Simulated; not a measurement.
# SiAsH (quintet): one geometry, many settings

Aim: run SiAsH (quintet) at one geometry under a spread of methods and options, and see what each costs and gives.

Computed with an electronic-structure code, Gaussian basis. Level: the settings change from run to run.

26 further runs of the same task are left out: 12 that didn't finish, 14 set aside as unsound or not needed. Runs told in other sessions of the task aren't counted.

### Step 1. What is computed

The geometry is a PBE0/def2-TZVP stationary point (not a proven minimum) of the parent state, kept for this charge and spin. No spin-orbit coupling is included. The filled d shell of As may be among the frozen orbitals whatever the setting's name suggests.

3 atoms, charge 0, spin multiplicity 5.

Atoms are counted from 1 here; the program's logs count them from 0.

Bond lengths: Si1–As2 2.376 Å, As2–H3 1.534 Å. Angles: Si1–As2–H3 96.9°.

### Step 2. MRCISD+Q(relaxed)(6,5)/STO-3G

in.yaml reads:

```yaml
crystal:
  periodic: [false, false, false]
  atoms:
    - {symbol: Si, position_ang: [0.000000, 0.027963, 1.736186]}
    - {symbol: As, position_ang: [0.000000, -0.030497, -0.639258]}
    - {symbol: H, position_ang: [0.000000, 1.487685, -0.860592]}
basis:
  gaussian: {orbitals: STO-3G}
magnetization: {spin_polarized: false, initial_magnetization: 4}
correlation: {method: fic_mrcisd_q_relaxed, electrons: valence, active_space: {window: {electrons: 6, orbitals: 5}}}
```

Launch:

```
$ dft run in.yaml --threads 1 --pin off --events-out ev --progress --plain --max-ram 2393MiB
```

What it wrote:

```text
Functional definition: HF
  name "HF"
  cite "Fock, Z. Phys. 61, 126 (1930) doi:10.1007/BF01340294"
  parent pbe
  exchange = exact_x
  correlation = 0
281 factors; integrals over basis functions are off by at most 3.9e-5 eV
mean field evaluation 1: about -67900.2864 eV, gradient 5.3e0 eV
mean field evaluation 2: about -67900.2988 eV, gradient 5.3e0 eV
mean field evaluation 4: about -67900.8240 eV, gradient 9.6e-1 eV
mean field evaluation 8: about -67900.9185 eV, gradient 5.1e-4 eV
mean field -67900.91843972 eV, -2495.3127277640 hartree, gradient 1.3e-6 eV, S^2 6.000000; 0 other end points of the search recorded, 0 dependent functions left out
reference -67900.91843972 eV, -2495.3127277640 hartree; 26, 22 occupied and 2, 6 virtual orbitals, 281 factors
state -67900.91843972 eV, -2495.3127277640 hartree
contracted CI cycle   1: correlation 0.00000000 eV, 0.0000000000 hartree, residual 5.69e0 eV
contracted CI cycle   2: correlation -1.13653331 eV, -0.0417668289 hartree, residual 1.21e0 eV
contracted CI cycle   3: correlation -1.18870601 eV, -0.0436841401 hartree, residual 4.52e-1 eV
contracted CI cycle   4: correlation -1.19686884 eV, -0.0439841185 hartree, residual 1.36e-1 eV
contracted CI cycle   5: correlation -1.19749425 eV, -0.0440071018 hartree, residual 4.21e-2 eV
contracted CI cycle   6: correlation -1.19755123 eV, -0.0440091958 hartree, residual 1.17e-2 eV
contracted CI cycle   7: correlation -1.19755568 eV, -0.0440093593 hartree, residual 3.95e-3 eV
contracted CI cycle   8: correlation -1.19755626 eV, -0.0440093809 hartree, residual 1.39e-3 eV
state -67900.91843972 eV, -2495.3127277640 hartree; corrected -67902.17769797 eV, -2495.3590046511 hartree
WARN: 1 active orbitals are nearly empty or full. The corrections depend on them more than the energy does, and are more stable in an active space without them
Total energy: -67902.17769797 eV, -2495.3590046511 hartree
```

Run time: 1.4 s. Hardware: 1 thread of Intel Xeon Platinum 8259CL at 2.50GHz, shared host.

From the report: 3 determinants; active occupations 2.00, 1.00, 1.00, 1.00, 1.00. 

### Step 3. BCCD/cc-pVDZ

in.yaml reads:

```yaml
crystal:
  periodic: [false, false, false]
  atoms:
    - {symbol: Si, position_ang: [0.000000, 0.027963, 1.736186]}
    - {symbol: As, position_ang: [0.000000, -0.030497, -0.639258]}
    - {symbol: H, position_ang: [0.000000, 1.487685, -0.860592]}
basis:
  gaussian: {orbitals: cc-pVDZ}
magnetization: {spin_polarized: false, initial_magnetization: 4}
hamiltonian: {xc: {name: B3LYP}}
correlation: {method: bccd, electrons: outside_noble_gas}
output: {forces: true}
```

Same command.

What it wrote, cut to the lines that bear on the results:

```text
Functional definition: B3LYP
  name "B3LYP"
  cite "Stephens, Devlin, Chabalowski & Frisch, J. Phys. Chem. 98, 11623 (1994) doi:10.1021/j100096a001"
  cite "Becke, Phys. Rev. A 38, 3098 (1988) doi:10.1103/PhysRevA.38.3098"
  cite "Lee, Yang & Parr, Phys. Rev. B 37, 785 (1988) doi:10.1103/PhysRevB.37.785"
  cite "Vosko, Wilk & Nusair, Can. J. Phys. 58, 1200 (1980) doi:10.1139/p80-159"
[...]
558 factors; integrals over basis functions are off by at most 1.2e-3 eV
[...]
mean field -68731.40167377 eV, -2525.8324236938 hartree, gradient 6.0e-6 eV, S^2 6.000000; 0 other end points of the search recorded, 0 dependent functions left out
[...]
19 core orbitals not correlated: weight in the atoms' cores, before any rotation towards them, 1.000 or more for the frozen orbitals, at most 0.000 for the correlated occupied ones
reference -68669.50771708 eV, -2523.5578627387 hartree; 7, 3 occupied and 24, 28 virtual orbitals, 558 factors
second order -3.93646755 eV of doubles, -0.24186769 eV of singles
cycle   1  -4.72678380 eV  change   -5.5e-1 eV  update   6.1e-2
[...]
cycle  13  -4.91849732 eV  change    9.3e-7 eV  update   1.1e-6
[...]
Total energy: -68674.42621440 eV, -2523.7386141812 hartree
Atom 0 at     0.000000     0.027963     1.736186 Å, force    -0.000000     0.029063     1.639270 eV/Å
Atom 1 at     0.000000    -0.030497    -0.639258 Å, force     0.000000    -0.066625    -1.616145 eV/Å
Atom 2 at     0.000000     1.487685    -0.860592 Å, force     0.000000     0.037562    -0.023125 eV/Å
Dipole moment:     0.000000     0.051407    -0.308293 e Å
```

Run time: 8 s. Hardware: 1 thread of Intel Xeon Platinum 8259CL at 2.50GHz, shared host.

From the report: correlation -4.9185 eV; largest double amplitude 0.07.

### Step 4. HF (UHF)/cc-pVDZ

in.yaml reads:

```yaml
crystal:
  periodic: [false, false, false]
  atoms:
    - {symbol: Si, position_ang: [0.000000, 0.027963, 1.736186]}
    - {symbol: As, position_ang: [0.000000, -0.030497, -0.639258]}
    - {symbol: H, position_ang: [0.000000, 1.487685, -0.860592]}
basis:
  gaussian: {orbitals: cc-pVDZ}
magnetization: {spin_polarized: true, initial_magnetization: 4}
hamiltonian: {xc: hf}
accuracy: high
output: {orbitals: {seedname: orbitals}}
```

Launched as before.

What it wrote:

```text
Functional definition: HF
  name "HF"
  cite "Fock, Z. Phys. 61, 126 (1930) doi:10.1007/BF01340294"
  parent pbe
  exchange = exact_x
  correlation = 0
1002 factors; integrals over basis functions are off by at most 4.5e-9 eV
mean field evaluation 1: about -68669.1402 eV, gradient 7.4e0 eV
mean field evaluation 2: about -68669.1549 eV, gradient 7.4e0 eV
mean field evaluation 4: about -68669.9836 eV, gradient 1.4e0 eV
mean field evaluation 8: about -68670.1090 eV, gradient 1.4e-1 eV
mean field evaluation 16: about -68670.1118 eV, gradient 8.9e-9 eV
mean field -68670.11181458 eV, -2523.5800629122 hartree, gradient 2.5e-8 eV, S^2 6.024493; 1 other end points of the search recorded, 0 dependent functions left out
reference -68670.11181458 eV, -2523.5800629122 hartree; 26, 22 occupied and 24, 28 virtual orbitals, 1002 factors
Total energy: -68670.11181458 eV, -2523.5800629122 hartree
```

Wall time 2.8 s (1 thread of Intel Xeon Platinum 8259CL at 2.50GHz, shared host).

From the report: ⟨S²⟩ of the determinant 6.024 (pure quintet: 6.00).

### Step 5. CCSDT(Q)/B/cc-pVDZ

in.yaml reads:

```yaml
crystal:
  periodic: [false, false, false]
  atoms:
    - {symbol: Si, position_ang: [0.000000, 0.027963, 1.736186]}
    - {symbol: As, position_ang: [0.000000, -0.030497, -0.639258]}
    - {symbol: H, position_ang: [0.000000, 1.487685, -0.860592]}
basis:
  gaussian: {orbitals: cc-pVDZ}
magnetization: {spin_polarized: false, initial_magnetization: 4}
hamiltonian: {xc: {name: B3LYP}}
correlation: {method: ccsdt_q_b, electrons: outside_noble_gas}
scf: {lower_state_search: light}
```

Launched as before.

What it wrote, cut to the lines that bear on the results:

```text
Functional definition: B3LYP
  name "B3LYP"
  cite "Stephens, Devlin, Chabalowski & Frisch, J. Phys. Chem. 98, 11623 (1994) doi:10.1021/j100096a001"
  cite "Becke, Phys. Rev. A 38, 3098 (1988) doi:10.1103/PhysRevA.38.3098"
  cite "Lee, Yang & Parr, Phys. Rev. B 37, 785 (1988) doi:10.1103/PhysRevB.37.785"
  cite "Vosko, Wilk & Nusair, Can. J. Phys. 58, 1200 (1980) doi:10.1139/p80-159"
[...]
974 factors; integrals over basis functions are off by at most 2.3e-7 eV
[...]
mean field -68731.40168546 eV, -2525.8324241234 hartree, gradient 5.8e-6 eV, S^2 6.000000; 0 other end points of the search recorded, 0 dependent functions left out
[...]
19 core orbitals not correlated: weight in the atoms' cores, before any rotation towards them, 1.000 or more for the frozen orbitals, at most 0.000 for the correlated occupied ones
reference -68669.50781817 eV, -2523.5578664537 hartree; 7, 3 occupied and 24, 28 virtual orbitals, 974 factors
second order -3.93647361 eV of doubles, -0.24186653 eV of singles
cycle   1  -4.71681152 eV  change   -5.4e-1 eV  update   7.1e-2
[...]
cycle  16  -5.09234373 eV  change    1.7e-7 eV  update   4.8e-7
perturbative correction -0.00952686 eV, -0.0003501056 hartree
Total energy: -68674.60968877 eV, -2523.7453567399 hartree
```

Wall time 18 s (1 thread of Intel Xeon Platinum 8259CL at 2.50GHz, shared host); peak memory 0.28 GiB.

From the report: correlation -5.1019 eV; T1 0.020; largest double amplitude 0.09. The orbitals are Kohn-Sham ones, so correlation energy and T1 don't compare with those on Hartree-Fock orbitals.

### Step 6. CCSDT(Q)/cc-pVDZ

in.yaml, as its differences from that of step 5:

```diff
@@ -9,4 +9,4 @@
 magnetization: {spin_polarized: false, initial_magnetization: 4}
-hamiltonian: {xc: {name: B3LYP}}
-correlation: {method: ccsdt_q_b, electrons: outside_noble_gas}
-scf: {lower_state_search: light}
+hamiltonian: {xc: {name: PBE}}
+correlation: {method: ccsdt_q, electrons: outside_noble_gas}
+scf: {omitted_lower_state_checks: [cluster_reference]}
```

The command is unchanged.

What it wrote, cut to the lines that bear on the results:

```text
Functional definition: PBE
  name "PBE"
  cite "Perdew, Burke & Ernzerhof, Phys. Rev. Lett. 77, 3865 (1996) doi:10.1103/PhysRevLett.77.3865"
  parent pbe
[...]
974 factors; integrals over basis functions are off by at most 2.3e-7 eV
[...]
mean field -68716.70180950 eV, -2525.2922136458 hartree, gradient 1.0e-6 eV, S^2 6.000000; 0 other end points of the search recorded, 0 dependent functions left out
19 core orbitals not correlated: weight in the atoms' cores, before any rotation towards them, 1.000 or more for the frozen orbitals, at most 0.000 for the correlated occupied ones
reference -68669.36460922 eV, -2523.5526036217 hartree; 7, 3 occupied and 24, 28 virtual orbitals, 974 factors
second order -3.96351399 eV of doubles, -0.28070966 eV of singles
cycle   1  -4.76076885 eV  change   -5.2e-1 eV  update   7.1e-2
[...]
cycle  16  -5.14063976 eV  change   -1.5e-8 eV  update   5.7e-7
perturbative correction -0.00977668 eV, -0.0003592864 hartree
Total energy: -68674.51502566 eV, -2523.7418779348 hartree
Checks for a lower state left out: cluster_reference
```

Run time: 16 s. Hardware: 1 thread of Intel Xeon Platinum 8259CL at 2.50GHz, shared host; peak memory 0.28 GiB.

From the report: correlation -5.1504 eV; T1 0.023; largest double amplitude 0.08. The orbitals are Kohn-Sham ones, so correlation energy and T1 don't compare with those on Hartree-Fock orbitals.

### Step 7. CCSDTQ/STO-3G

in.yaml reads:

```yaml
crystal:
  periodic: [false, false, false]
  atoms:
    - {symbol: Si, position_ang: [0.000000, 0.027963, 1.736186]}
    - {symbol: As, position_ang: [0.000000, -0.030497, -0.639258]}
    - {symbol: H, position_ang: [0.000000, 1.487685, -0.860592]}
basis:
  gaussian: {orbitals: STO-3G}
magnetization: {spin_polarized: false, initial_magnetization: 4}
hamiltonian: {xc: {name: r2SCAN}}
correlation: {method: ccsdtq, electrons: outside_noble_gas}
scf: {lower_state_search: full}
```

The command is unchanged.

What it wrote, cut to the lines that bear on the results:

```text
Functional definition: r2SCAN
  name "r2SCAN"
  cite "Furness, Kaplan, Ning, Perdew & Sun, J. Phys. Chem. Lett. 11, 8208 (2020) doi:10.1021/acs.jpclett.0c02405"
  cite "Furness, Kaplan, Ning, Perdew & Sun, J. Phys. Chem. Lett. 11, 9248 (2020) doi:10.1021/acs.jpclett.0c03077"
  parent r2scan
[...]
380 factors; integrals over basis functions are off by at most 4.8e-8 eV
[...]
mean field -67950.76286115 eV, -2497.1444764659 hartree, gradient 7.9e-6 eV, S^2 6.000000; 5 other end points of the search recorded, 0 dependent functions left out
[...]
19 core orbitals not correlated: weight in the atoms' cores, before any rotation towards them, 0.992 or more for the frozen orbitals, at most 0.001 for the correlated occupied ones
reference -67900.61905501 eV, -2495.3017255790 hartree; 7, 3 occupied and 2, 6 virtual orbitals, 380 factors
second order -0.78236000 eV of doubles, -0.11379479 eV of singles
cycle   1  -1.15376772 eV  change   -2.6e-1 eV  update   5.3e-2
[...]
cycle  13  -1.34361974 eV  change    9.2e-7 eV  update   5.6e-7
Total energy: -67901.96267475 eV, -2495.3511026935 hartree
```

Run time: 15 s. Hardware: 1 thread of Intel Xeon Platinum 8259CL at 2.50GHz, shared host.

From the report: correlation -1.3436 eV; T1 0.020; largest double amplitude 0.10. The orbitals are Kohn-Sham ones, so correlation energy and T1 don't compare with those on Hartree-Fock orbitals.

### Step 8. MRCISD+Q(4,5)/cc-pVDZ

in.yaml reads:

```yaml
crystal:
  periodic: [false, false, false]
  atoms:
    - {symbol: Si, position_ang: [0.000000, 0.027963, 1.736186]}
    - {symbol: As, position_ang: [0.000000, -0.030497, -0.639258]}
    - {symbol: H, position_ang: [0.000000, 1.487685, -0.860592]}
basis:
  gaussian: {orbitals: cc-pVDZ}
magnetization: {spin_polarized: false, initial_magnetization: 4}
correlation: {method: fic_mrcisd_q, electrons: outside_noble_gas, active_space: {window: {electrons: 4, orbitals: 5}, states: [{multiplicity: 5, weights: [1, 1, 1, 0.5]}]}}
```

Same command.

What it wrote, cut to the lines that bear on the results:

```text
Functional definition: HF
  name "HF"
  cite "Fock, Z. Phys. 61, 126 (1930) doi:10.1007/BF01340294"
  parent pbe
[...]
974 factors; integrals over basis functions are off by at most 2.3e-7 eV
[...]
mean field -68669.94566965 eV, -2523.5739571989 hartree, gradient 7.4e-6 eV, S^2 6.000000; 0 other end points of the search recorded, 0 dependent functions left out
reference -68669.94566965 eV, -2523.5739571989 hartree; 26, 22 occupied and 24, 28 virtual orbitals, 974 factors
state -68669.78526262 eV, -2523.5680623489 hartree
state -68666.42606929 eV, -2523.4446142710 hartree
state -68665.99429702 eV, -2523.4287469330 hartree
state -68662.34604913 eV, -2523.2946762957 hartree
contracted CI cycle   1: correlation 0.00000000 eV, 0.0000000000 hartree, residual 1.43e1 eV
contracted CI cycle   2: correlation -4.34750753 eV, -0.1597679550 hartree, residual 2.25e0 eV
contracted CI cycle   3: correlation -4.47159606 eV, -0.1643281244 hartree, residual 5.53e-1 eV
[...]
contracted CI cycle  38: correlation -5.06439523 eV, -0.1861130919 hartree, residual 7.52e-4 eV
contracted CI cycle  39: correlation -5.06439518 eV, -0.1861130902 hartree, residual 7.89e-4 eV
contracted CI cycle  40: correlation -5.06439519 eV, -0.1861130906 hartree, residual 1.94e-4 eV
contracted CI cycle  41: correlation -5.06439520 eV, -0.1861130907 hartree, residual 1.07e-4 eV
contracted CI cycle  42: correlation -5.06439520 eV, -0.1861130907 hartree, residual 6.63e-5 eV
contracted CI cycle  43: correlation -5.06439520 eV, -0.1861130907 hartree, residual 2.83e-5 eV
contracted CI cycle  44: correlation -5.06439520 eV, -0.1861130907 hartree, residual 1.04e-5 eV
state -68662.34604913 eV, -2523.2946762957 hartree; corrected -68672.76316921 eV, -2523.6774983977 hartree
WARN: the results are in doubt because the state at -68662.34604913 eV, -2523.2946762957 hartree has the weight 0.49 in contracted CI; more orbitals belong in the active space
Total energy: -68672.58976442 eV, -2523.6711258894 hartree
In doubt: the state at -68662.34604913 eV, -2523.2946762957 hartree has the weight 0.49 in contracted CI; more orbitals belong in the active space
```

Wall time 7 s (1 thread of Intel Xeon Platinum 8259CL at 2.50GHz, shared host).

From the report: 3 determinants; active occupations (of the averaged states) 1.00, 0.86, 0.71, 0.71, 0.71. The program marks this result as in doubt; its last lines say why.

### Step 9. CCSDT/cc-pVDZ

in.yaml, as its differences from that of step 8:

```diff
@@ -9,2 +9,3 @@
 magnetization: {spin_polarized: false, initial_magnetization: 4}
-correlation: {method: fic_mrcisd_q, electrons: outside_noble_gas, active_space: {window: {electrons: 4, orbitals: 5}, states: [{multiplicity: 5, weights: [1, 1, 1, 0.5]}]}}
+hamiltonian: {xc: {name: PBE0}}
+correlation: {method: ccsdt, electrons: outside_noble_gas}
```

The command is unchanged.

What it wrote, cut to the lines that bear on the results:

```text
Functional definition: PBE0
  name "PBE0"
  cite "Adamo & Barone, J. Chem. Phys. 110, 6158 (1999) doi:10.1063/1.478522"
  cite "Perdew, Burke & Ernzerhof, Phys. Rev. Lett. 77, 3865 (1996) doi:10.1103/PhysRevLett.77.3865"
  parent pbe
[...]
974 factors; integrals over basis functions are off by at most 2.3e-7 eV
[...]
mean field -68719.25121690 eV, -2525.3859026396 hartree, gradient 1.3e-6 eV, S^2 6.000000; 0 other end points of the search recorded, 0 dependent functions left out
[...]
19 core orbitals not correlated: weight in the atoms' cores, before any rotation towards them, 1.000 or more for the frozen orbitals, at most 0.000 for the correlated occupied ones
reference -68669.61156760 eV, -2523.5616791750 hartree; 7, 3 occupied and 24, 28 virtual orbitals, 974 factors
second order -3.91203431 eV of doubles, -0.21053569 eV of singles
cycle   1  -4.65666805 eV  change   -5.3e-1 eV  update   7.1e-2
[...]
cycle  16  -5.03448053 eV  change    1.7e-8 eV  update   6.4e-7
Total energy: -68674.64604813 eV, -2523.7466929218 hartree
```

Run time: 9 s. Hardware: 1 thread of Intel Xeon Platinum 8259CL at 2.50GHz, shared host.

From the report: correlation -5.0345 eV; T1 0.018; largest double amplitude 0.08. The orbitals are Kohn-Sham ones, so correlation energy and T1 don't compare with those on Hartree-Fock orbitals.

### Step 10. BCCD on ROHF/STO-3G

in.yaml reads:

```yaml
crystal:
  periodic: [false, false, false]
  atoms:
    - {symbol: Si, position_ang: [0.000000, 0.027963, 1.736186]}
    - {symbol: As, position_ang: [0.000000, -0.030497, -0.639258]}
    - {symbol: H, position_ang: [0.000000, 1.487685, -0.860592]}
basis:
  gaussian: {orbitals: STO-3G}
magnetization: {spin_polarized: false, initial_magnetization: 4}
hamiltonian: {pseudopotentials: {relativity: scalar}}
correlation: {method: bccd, electrons: outside_noble_gas}
accuracy: high
scf: {omitted_lower_state_checks: [cluster_reference]}
```

The command is unchanged.

What it wrote, cut to the lines that bear on the results:

```text
Functional definition: HF
  name "HF"
  cite "Fock, Z. Phys. 61, 126 (1930) doi:10.1007/BF01340294"
  parent pbe
[...]
395 factors; integrals over basis functions are off by at most 3.9e-9 eV
[...]
mean field -68433.95983832 eV, -2514.9016378543 hartree, gradient 4.9e-8 eV, S^2 6.000000; 0 other end points of the search recorded, 0 dependent functions left out
19 core orbitals not correlated: weight in the atoms' cores, before any rotation towards them, 0.995 or more for the frozen orbitals, at most 0.002 for the correlated occupied ones
reference -68433.95983832 eV, -2514.9016378543 hartree; 7, 3 occupied and 2, 6 virtual orbitals, 395 factors
second order -0.72246649 eV of doubles, -0.03379610 eV of singles
cycle   1  -1.02838390 eV  change   -2.7e-1 eV  update   5.6e-2
[...]
cycle  22  -1.22169412 eV  change  -4.8e-10 eV  update  8.3e-10
Total energy: -68435.18153244 eV, -2514.9465342852 hartree
Relativity: scalar
Checks for a lower state left out: cluster_reference
```

It took 0.63 s on 1 thread of Intel Xeon Platinum 8259CL at 2.50GHz, shared host.

From the report: correlation -1.2217 eV; largest double amplitude 0.11.

### Step 11. The runs in one table

Where basis and cores are those of an earlier UCCSDT(Q)/cc-pVDZ run (-68674.8076 eV), and the records show the same count of frozen orbitals and kind of state, the miss against it is given; a blank cell means that this couldn't be shown. † marks a result that the program doubts.

```
                                           level         correlated  functions  energy (eV)  from UCCSDT(Q) (meV)    time
                 MRCISD+Q(relaxed)(6,5)/STO-3G †            valence         28  -67902.1777                         1.4 s
                BCCD/cc-pVDZ (on B3LYP orbitals)  outside noble gas         50  -68674.4262                 381.4     8 s
                                HF (UHF)/cc-pVDZ                            50  -68670.1118                4695.7   2.8 s
          CCSDT(Q)/B/cc-pVDZ (on B3LYP orbitals)  outside noble gas         50  -68674.6097                 197.9    18 s
              CCSDT(Q)/cc-pVDZ (on PBE orbitals)  outside noble gas         50  -68674.5150                 292.5    16 s
              CCSDTQ/STO-3G (on r2SCAN orbitals)  outside noble gas         28  -67901.9627                          15 s
MRCISD+Q(4,5)/cc-pVDZ (mean of several states) †  outside noble gas         50  -68672.5898                           7 s
                CCSDT/cc-pVDZ (on PBE0 orbitals)  outside noble gas         50  -68674.6460                 161.5     9 s
            BCCD on ROHF/STO-3G (relativity set)  outside noble gas         28  -68435.1815                        0.63 s
```

### Step 12. Outcome

| quantity | value |
| --- | --- |
| runs | 9 |
| quickest | BCCD on ROHF/STO-3G (relativity set), 0.63 s |
| slowest | CCSDT(Q)/B/cc-pVDZ (on B3LYP orbitals), 18 s |

In words: CCSDT(Q)/B/cc-pVDZ (on B3LYP orbitals) took 28 times as long as BCCD on ROHF/STO-3G (relativity set); the jobs differ in more than the method. Among the correlated runs with a miss given, it spans +162 to +381 meV. Hartree-Fock, CASSCF and CASCI lack dynamic correlation by design. Cores frozen from Kohn-Sham orbitals shift the total energy.
